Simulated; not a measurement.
# K3GaF6: a trial structure relaxed

Where does K3GaF6 go from the start given, structure reported for this formula (Fm-3m, No. 225)?

Program: an electronic-structure code. Level of theory: DFT PBE, scalar-relativistic, plane waves, PAW. These are calculated values, not measurements.

### 1 The system as given

The structure is cubic, space group Fm-3m (No. 225). The conventional cell has a = 8.665 Å, b = 8.665 Å, c = 8.665 Å, α = 90.00°, β = 90.00°, γ = 90.00°. K (site symmetry -43m) has 12 F at 3.08 Å in its first shell of neighbours. K (site symmetry m-3m) has 6 F at 2.51 Å in its first shell of neighbours. Ga (site symmetry m-3m) is surrounded by 6 F at 1.82 Å. F (site symmetry 4mm) has 1 Ga at 1.82 Å and 1 K at 2.51 Å in its first shell of neighbours.

As a file:

```cif
data_structure
_symmetry_space_group_name_H-M 'Fm-3m'
_symmetry_Int_Tables_number 225
_cell_length_a 8.6649
_cell_length_b 8.6649
_cell_length_c 8.6649
_cell_angle_alpha 90.000
_cell_angle_beta 90.000
_cell_angle_gamma 90.000
_cell_volume 650.56
loop_
_atom_site_label
_atom_site_type_symbol
_atom_site_symmetry_multiplicity
_atom_site_Wyckoff_symbol
_atom_site_fract_x
_atom_site_fract_y
_atom_site_fract_z
_atom_site_occupancy
K1 K 8 c 0.25000 0.75000 0.75000 1
K2 K 4 a 0.00000 0.00000 0.00000 1
Ga1 Ga 4 b 0.50000 0.00000 0.00000 1
F1 F 24 e 0.29020 0.00000 0.00000 1
```

### 2 A first look at the start

The input, input.yaml:

```yaml
crystal:
  lattice:
    - [0.0, 4.33245, 4.33245]
    - [4.33245, 0.0, 4.33245]
    - [4.33245, 4.33245, 0.0]
  atoms:
    - { symbol: K, position: [0.25, 0.25, 0.25] }
    - { symbol: K, position: [0.75, 0.75, 0.75] }
    - { symbol: K, position: [0.0, 0.0, 0.0] }
    - { symbol: Ga, position: [0.5, 0.5, 0.5] }
    - { symbol: F, position: [0.7098, 0.2902, 0.2902] }
    - { symbol: F, position: [0.2902, 0.7098, 0.2902] }
    - { symbol: F, position: [0.2902, 0.7098, 0.7098] }
    - { symbol: F, position: [0.7098, 0.2902, 0.7098] }
    - { symbol: F, position: [0.2902, 0.2902, 0.7098] }
    - { symbol: F, position: [0.7098, 0.7098, 0.2902] }
basis:
  ecutwfc: 420
kpoints:
  mp_grid: { grid: [4, 4, 4] }
hamiltonian:
  xc: pbe
scf:
  occupations: { method: gaussian, width: 0.1 }
  lower_state_search: "off"
output:
  forces: true
  stress: true
  eigenvalues: true
```

On the command line:

```console
$ dft run input.yaml --threads 1 --pin off --max-ram 2560MiB --backend cpu --events-out ev --progress --plain --runs-dir out
```

What it wrote:

```text
Warning: RAYON_NUM_THREADS=1 ignored (pool sized by the plan → 1); use --threads N
Engine: dft, aarch64-unknown-linux-gnu
Pseudopotentials: kind: paw
Pseudopotential: K, paw, valence charge 9, recommended cutoff 420 eV (normal), K.paw
Pseudopotential: Ga, paw, valence charge 13, recommended cutoff 420 eV (normal), Ga.paw
Pseudopotential: F, paw, valence charge 7, recommended cutoff 420 eV (normal), F.paw
Functional definition: PBE
  parameter kappa = 0.804
  parameter beta = 0.06672455060314922
  exchange = pbe_x(kappa = kappa, mu = beta*pi^2/3)
  correlation = pbe_c(beta = beta)
Crystal: 10 atoms, lattice volume = 162.641 Å³
Basis set: ecut = 420 eV, 3143 PW (Γ), exchange–correlation on 90×90×90 points (8 copies of the dense FFT grid, shifted against one another)
Bands: 51, of which v1, the nominal top of the filled ones, is band 41 counted from 1 (40 counted from 0)
Symmetry: 48 space group operations
Space group: Fm-3m (ITA 225), of the structure as read, at distance tolerance 5.5e-5 Å
k-points: 8 of 64
Non-local potential: K, projectors of the file, l = 0: 3, l = 1: 2, l = 2: 2
Non-local potential: Ga, projectors of the file, l = 0: 2, l = 1: 2, l = 2: 3, l = 3: 1
Non-local potential: F, projectors of the file, l = 0: 2, l = 1: 2, l = 2: 1
PAW form: soft (Blöchl's): semilocal exchange-correlation on the pseudo side does not see the compensation charge
PAW one-centre angular grid: K, 110 points (default); XC on 64 Gauss nodes
PAW one-centre angular grid: Ga, 590 points (default); XC on 64 Gauss nodes
PAW one-centre angular grid: F, 110 points (default); XC on 64 Gauss nodes
Initial density: superposition of atomic densities (neutral atoms: chi_scale 0, normalization atom), corrected by the library's trained network
Initial wavefunctions: pseudopotential atomic-orbital guess
Functional: x = pbe(κ = 0.804, μ = 0.2195149727645171), c = pbe(β = 0.06672455060314922)
SCF iter   1: F=—  HF=-13257.105330 eV  |F-HF|=—  |Δ(HF+E_count)|=         —  Δρ=5.75e-4  dr2=1.91e-4  ethr=1.77e-3  ⟨swp⟩=9.5  Hψ=1965  notcnv=0  defer=1
preconditioner: auto → Resta (q_TF=auto, 2.434 Å⁻¹)  ε∞=3.0  [insulator: Δε(μ)=6.226 eV  Ē_g=18.724 eV  σ=0.100 eV  W_gap=1.00  n_scr=50 (ndim 8)  ℏωp=26.4 eV  f_vac=0.152  D(μ)=0.00/eV (n_scr^D=0)  ε∞_Penn≈3.0]
SCF iter   2: F=—  HF=-13257.105797 eV  |F-HF|=—  |Δ(HF+E_count)|=   4.67e-4  Δρ=2.91e-4  dr2=6.17e-5  ethr=2.32e-7  ⟨swp⟩=2.0  Hψ=799  notcnv=0  defer=2
SCF iter   3: F=—  HF=-13257.106194 eV  |F-HF|=—  |Δ(HF+E_count)|=   3.98e-4  Δρ=1.37e-4  dr2=1.26e-5  ethr=7.53e-8  ⟨swp⟩=2.0  Hψ=555  notcnv=0
automatic band count: iteration 3 solves 50 bands in place of 51: the levels show a gap, and the empty bands left out lie too high to hold charge; the band table lists the bands solved (type scf.n_extra_bands for more)
SCF iter   4: F=—  HF=-13257.106267 eV  |F-HF|=—  |Δ(HF+E_count)|=   7.22e-5  Δρ=6.00e-5  dr2=3.31e-6  ethr=1.54e-8  ⟨swp⟩=2.0  Hψ=637  notcnv=0
SCF iter   5: F=—  HF=-13257.106279 eV  |F-HF|=—  |Δ(HF+E_count)|=   1.23e-5  Δρ=2.14e-5  dr2=7.84e-7  ethr=4.03e-9  ⟨swp⟩=2.0  Hψ=658  notcnv=0
SCF iter   6: F=-13257.106279 eV  HF=-13257.106279 eV  |F-HF|=7.24e-9  |Δ(HF+E_count)|=   4.84e-7  Δρ=4.35e-6  dr2=6.19e-8  ethr=1.22e-10  ⟨swp⟩=4.4  Hψ=1625  notcnv=0
SCF 1 converged in 6 iterations: F = -13257.106279 eV  dr2 = 6.19e-8
SCF converged after 6 iterations
Free energy (F): -13257.106279 eV
Harris-Foulkes:  -13257.106279 eV  (|F-HF|=7.24e-9)
Internal energy: -13257.106279 eV  (E = F + TS)
E sigma→0 (E₀):  -13257.106279 eV
Fermi energy:    4.790375 eV
--- Per-component energies (eV) ---
  E_band       = -580.870082
  E_kinetic    = 2128.758879
  E_local      = -8397.881464  (includes V_loc(G=0)·N_el)
  E_nonlocal   = 916.909237
  E_hartree    = 3429.801754
  E_xc         = -956.170867
  E_vxc        = -1170.527627  (∫ρ·V_xc dr)
  E_paw        = -5552.072246  (= ΣΔE_a)
  E_vpaw       = -917.733739  (= ΣTr[D̂ρ^β])
  E_aug_tail   = 0.012320  (compensation charges beyond the density's cutoff)
  E_ewald      = -4826.463892
  E_smearing   = -0.000000  (= −TS)
  E_closure    = -0.000000  (closes the sum)
  Σ components = -13257.106279   (vs F -13257.106279, Δ=0.00e0)
--- Forces (eV/Å), atoms counted from 1 ---
  atom   1  K      0.00000000    -0.00000000    -0.00000000
  atom   2  K      0.00000000    -0.00000000     0.00000000
  atom   3  K      0.00000000    -0.00000000    -0.00000000
  atom   4  Ga     0.00000000    -0.00000000    -0.00000000
  atom   5  F     -2.19183621    -0.00000000    -0.00000000
  atom   6  F      0.00000000    -2.19183621     0.00000000
  atom   7  F      2.19183621     0.00000000    -0.00000000
  atom   8  F     -0.00000000     2.19183621     0.00000000
  atom   9  F      0.00000000     0.00000000    -2.19183621
  atom  10  F      0.00000000     0.00000000     2.19183621
  max |Σ_I F_I| component: 1.78e-15 eV/Å
--- Stress (GPa, compression-positive) ---
        8.084367      -0.000000       0.000000
       -0.000000       8.084367      -0.000000
        0.000000      -0.000000       8.084367
  P = ⅓ Tr σ = 8.0844 GPa (80.844 kbar)
--- Band table (eV; the first three rows and the last of 8) ---
  k-point 0: bands = ["-24.9783", "-24.9617", "-23.8841", "-18.8377", "-18.1445", "-18.1445", "-18.1445", "-18.0317", "-18.0317", "-8.5701", "-8.5701", "-8.5701", "-8.4470", "-8.4470", "-8.4470", "-8.3665", "-8.3665", "-8.3442", "-8.3442", "-8.3442", "-7.4559", "-7.4559", "-7.4559", "-3.0190", "-0.8633", "-0.8633", "-0.8633", "0.0606", "0.0606", "0.0606", "1.0332", "1.0332", "1.0332", "1.1262", "1.1262", "1.1262", "1.2542", "1.2542", "1.6765", "1.6765", "1.6765", "7.9024", "10.9786", "10.9786", "11.6459", "11.6459", "11.6459", "11.9505", "11.9505", "11.9505"]
  k-point 1: bands = ["-24.9751", "-24.9635", "-23.8842", "-18.8525", "-18.1363", "-18.1363", "-18.1344", "-18.0410", "-18.0410", "-8.5579", "-8.5579", "-8.5262", "-8.4766", "-8.4766", "-8.4340", "-8.3872", "-8.3872", "-8.3611", "-8.3409", "-8.3409", "-7.4895", "-7.3893", "-7.3893", "-2.8625", "-0.9989", "-0.9414", "-0.9414", "0.0549", "0.1117", "0.1117", "0.9105", "0.9383", "0.9383", "1.0612", "1.0612", "1.0652", "1.3923", "1.3923", "1.6233", "1.6233", "1.6402", "8.5417", "11.2583", "11.2583", "11.3402", "11.7548", "11.8780", "11.8780", "11.9603", "11.9603"]
  k-point 2: bands = ["-24.9688", "-24.9686", "-23.8843", "-18.8669", "-18.1261", "-18.1261", "-18.1247", "-18.0522", "-18.0522", "-8.5663", "-8.5663", "-8.4557", "-8.4557", "-8.4380", "-8.4358", "-8.4355", "-8.4355", "-8.4107", "-8.3352", "-8.3352", "-7.5180", "-7.3268", "-7.3268", "-2.6835", "-1.1580", "-1.0168", "-1.0168", "0.0637", "0.1763", "0.1763", "0.6918", "0.8256", "0.8256", "1.0535", "1.0535", "1.1015", "1.4525", "1.4525", "1.5938", "1.5938", "1.5996", "9.9341", "10.0389", "11.7470", "11.7470", "11.8252", "11.8252", "11.8789", "12.1945", "12.1945"]
  k-point 7: bands = ["-24.9682", "-24.9682", "-23.8845", "-18.8579", "-18.1487", "-18.1487", "-18.1278", "-18.0440", "-18.0292", "-8.5223", "-8.5016", "-8.4821", "-8.4821", "-8.4746", "-8.4099", "-8.3864", "-8.3864", "-8.3848", "-8.3495", "-8.3420", "-7.4583", "-7.4583", "-7.3833", "-2.8470", "-1.0690", "-0.8608", "-0.8608", "0.0592", "0.0592", "0.2737", "0.9149", "0.9149", "0.9514", "0.9555", "0.9598", "0.9598", "1.1418", "1.4168", "1.4302", "1.5690", "1.5690", "10.6581", "10.6581", "10.9087", "11.1028", "11.8419", "11.8419", "12.1608", "12.5948", "12.6947"]
```

Wall time 3.2 s (1 thread of Arm Neoverse V2, shared host); peak memory 0.41 GiB.

The probe gives pressure 8.1 GPa, largest force 2.19 eV/Å, gap on this mesh 6.23 eV. With stress or forces this large, a rough relaxation on a coarse mesh goes ahead of the careful one.

(Continued in part 2 of 3.)
